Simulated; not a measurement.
A first try at a scan of the Hubbard U of TlCuO2, space group R-3m, using the program's Python interface.

The script, `plus_u_tlcuo2.py`:
```python
"""DFT+U scan for TlCuO2."""

import dft as az
import numpy as np

XC = "lda"
KGRID = (8, 8, 8)
SMEARING = "fixed"
SCF_TOL = 1e-09


def count_gap(report):
    # lowest empty less highest filled band, counting bands; zero where they overlap
    return max(report.get("gap_by_band_count_ev") or 0.0, 0.0)


def main() -> None:
    tlcuo2 = (
        az.Lattice.of([1.768331, 1.020946, 5.908907], [-1.768331, 1.020946, 5.908907], [0.0, -2.041893, 5.908907])
        .atom("Tl", [0.0, 0.0, 0.0])
        .atom("Cu", [0.5, 0.5, 0.5])
        .atom("O", [0.397036, 0.397036, 0.397036])
        .atom("O", [0.602964, 0.602964, 0.602964])
    )

    job = tlcuo2.calculation()
    job = job.functional(XC)
    job = job.kpoints(*KGRID, center="gamma").occupations(SMEARING)
    job = job.scf(tolerance=SCF_TOL)
    job = job.band_table()
    rows = []
    for u in [0.0, 2.0, 4.0, 6.0]:
        rep = job.hubbard("Cu", "d", u_eff=u).run(threads=1, pin="off").report
        shell = rep["hubbard"]["n_scf"]
        rows.append((u, count_gap(rep), sum(shell) / len(shell), rep["n_iterations"]))
    for row in rows:
        print("; ".join(f"{name} = {round(v, 4) if isinstance(v, float) else v}" for name, v in zip(["U_eff eV", "gap by band count eV", "Cu d occupation (projector)", "iterations"], row)))
    print("eigenvalues of the first occupation matrix at the last U, by spin:")
    for channel in rep["hubbard"]["n_eig"][0]:
        print("  ", " ".join(f"{n:.3f}" for n in channel))


if __name__ == "__main__":
    main()
```

```console
$ python plus_u_tlcuo2.py
DeckWarning: basis.ecutwfc = 420 eV, auto-derived from the records' recommended cutoffs: set by Tl (normal level)
RunWarning: iter 1: σ=0 fill of 22 bands saw a band overlap (occupied 7.5715 eV > unoccupied 7.3297 eV) — on an unconverged iterate often a transient of an unconverged empty band; one that stands at the close is told there (band_overlap_at_count); if the run fails to converge, the spectrum is likely genuinely metallic at σ=0 — use a smearing of finite width or the tetrahedron method (which not every kind of run takes: see the entry of scf.occupations.method in the input reference), with at least one empty band (raise scf.n_extra_bands, or leave it out; where the count is already the smallest k-point's plane-wave count, raise basis.ecutwfc first)
RunWarning: a fill by count may have filled part of one level: at k-index 0 the highest filled band, 7.263745 eV, and the lowest empty band, 7.263745 eV, stand 2.665e-15 eV apart, within the solve's uncertainty, 3.162e-5 eV. If they are one level, whatever splits it, however little, can move the result. A smearing (`scf.occupations.method` with a `width`) well over the split that the run's distortions make, where the deck can take one, can fill the level evenly. On an open shell (a free atom, a radical) an even fill, a smearing's or one that the run's symmetry operations hold, can lie tenths of an eV above a state that splits the level, and an energy difference taken against it is then off by as much. To look for that state on an open shell, re-run with `crystal.symmetry.detect: false`, without `crystal.symmetry.time_reversal: true` (on a non-collinear deck from a starting moment too), where the deck allows it, and compare the energies; that run can end on one of several states, or fail to converge. If the gap is true, a tighter SCF threshold (`scf.convergence.dr2_threshold`, or `saddle.dr2_threshold`, `phonons.dr2_threshold` by `fd` or `hamiltonian.hubbard.lr.dr2_threshold` where [...]
RunWarning: the bands overlap at the fill by count (22 filled at each k-point of a channel): the highest filled level, 7.318382 eV at k-index 20, stands 0.1959 eV over the lowest empty one, 7.122522 eV at k-index 46, so that a fill of the lowest levels lies lower and no gap is reported. A metal, or a carrier in a host's bands, wants a smearing of finite width or the tetrahedron method (`scf.occupations.method`). A defect's level that its images broaden is meant whole, and this fill is then the right one; a shifted mesh or single k-points narrow the overlap
Traceback (most recent call last):
  File "plus_u_tlcuo2.py", line 44, in <module>
    main()
    ~~~~^^
  File "plus_u_tlcuo2.py", line 33, in main
    rep = job.hubbard("Cu", "d", u_eff=u).run(threads=1, pin="off").report
          ~~~~~~~~~~~~~~~~~~~~~~~~~~~~~~~~~~~^^^^^^^^^^^^^^^^^^^^^^
  ...
dft.NonConvergedError: did not converge after 100 iterations: dr2 = 1.18e-6 (threshold 1.00e-9), under the density mixer `msr1`, which `scf.mixing.algorithm: auto` chose by the deck's other keys (type `scf.mixing.algorithm: msr1` to keep it); at k-index 21, counted from 0 in this SCF's own list of k-points, the highest band that the last eigensolve's fill by count filled, 6.948074 eV, and the lowest that it left empty, 6.948074 eV, lay 1.967e-12 eV apart, the closest at any k-point: where those lie closer than the levels still move from one iteration to the next, and no symmetry of the run holds them equal, such a fill need not settle, and opposed starting moments at zero total moment, or else a narrow smearing, may settle it (`scf.occupations.method`, Limitations, in the input reference); raise `scf.max_iter`, which need not help a stalled SCF, or adjust the mixing (`scf.mixing`) or, under a smearing, its width (`scf.occupations.width`, in either direction: another width is another result); this SCF holds its density and magnetisation to the symmetry operations that it keeps, and cannot end on a state that breaks one of them: if the state sought breaks one, re-run with [...]
$ echo $?
1
```
(Warnings from the package without file and line, shortened, repeats left out; library frames cut from the traceback.)

What is wrong, and how is it mended?

The fault: fixed occupations, though the bands overlap at this level of theory. The correction:

```diff
--- before
+++ after
@@ -7,3 +7,4 @@
 KGRID = (8, 8, 8)
-SMEARING = "fixed"
+SMEARING = "fermi_dirac"
+WIDTH_EV = 0.1
 SCF_TOL = 1e-09
@@ -27,3 +28,3 @@
     job = job.functional(XC)
-    job = job.kpoints(*KGRID, center="gamma").occupations(SMEARING)
+    job = job.kpoints(*KGRID, center="gamma").occupations(SMEARING, width=WIDTH_EV)
     job = job.scf(tolerance=SCF_TOL)
```

With that change:

```console
$ python plus_u_tlcuo2.py
DeckWarning: basis.ecutwfc = 420 eV, auto-derived from the records' recommended cutoffs: set by Tl (normal level)
U_eff eV = 0.0; gap by band count eV = 0.0; Cu d occupation (projector) = 9.5872; iterations = 10
U_eff eV = 2.0; gap by band count eV = 0.0; Cu d occupation (projector) = 9.6486; iterations = 10
U_eff eV = 4.0; gap by band count eV = 0.0; Cu d occupation (projector) = 9.7024; iterations = 11
U_eff eV = 6.0; gap by band count eV = 0.0; Cu d occupation (projector) = 9.7503; iterations = 11
eigenvalues of the first occupation matrix at the last U, by spin:
   0.900 0.990 0.990 0.998 0.998
```
(Warnings from the package without file and line.)

Caveats:
- No spin polarisation was allowed.
- For a metal this k-point mesh is coarse: on a finer one energies can move by several to tens of meV an atom and pressures by half a GPa or more, differences at one mesh by less.
- A gap by band count of zero or less means overlapping bands, a metal.
- A Hubbard U without spin forces both spins into the same orbitals, which can open a gap or pick a state that a spin-polarised run wouldn't.
- This cell is a computed structure, which may not be the phase found in nature.
- Levels are Kohn-Sham eigenvalues on this mesh, without spin-orbit coupling.
- Shell occupations and the effect of U depend on the projectors; a run with no .spin step is spin-unpolarised, and each U may end in a state that isn't the lowest.
- Finished in 26 s on 1 thread of Arm Neoverse V2, on a shared host, peak memory 0.49 GiB.
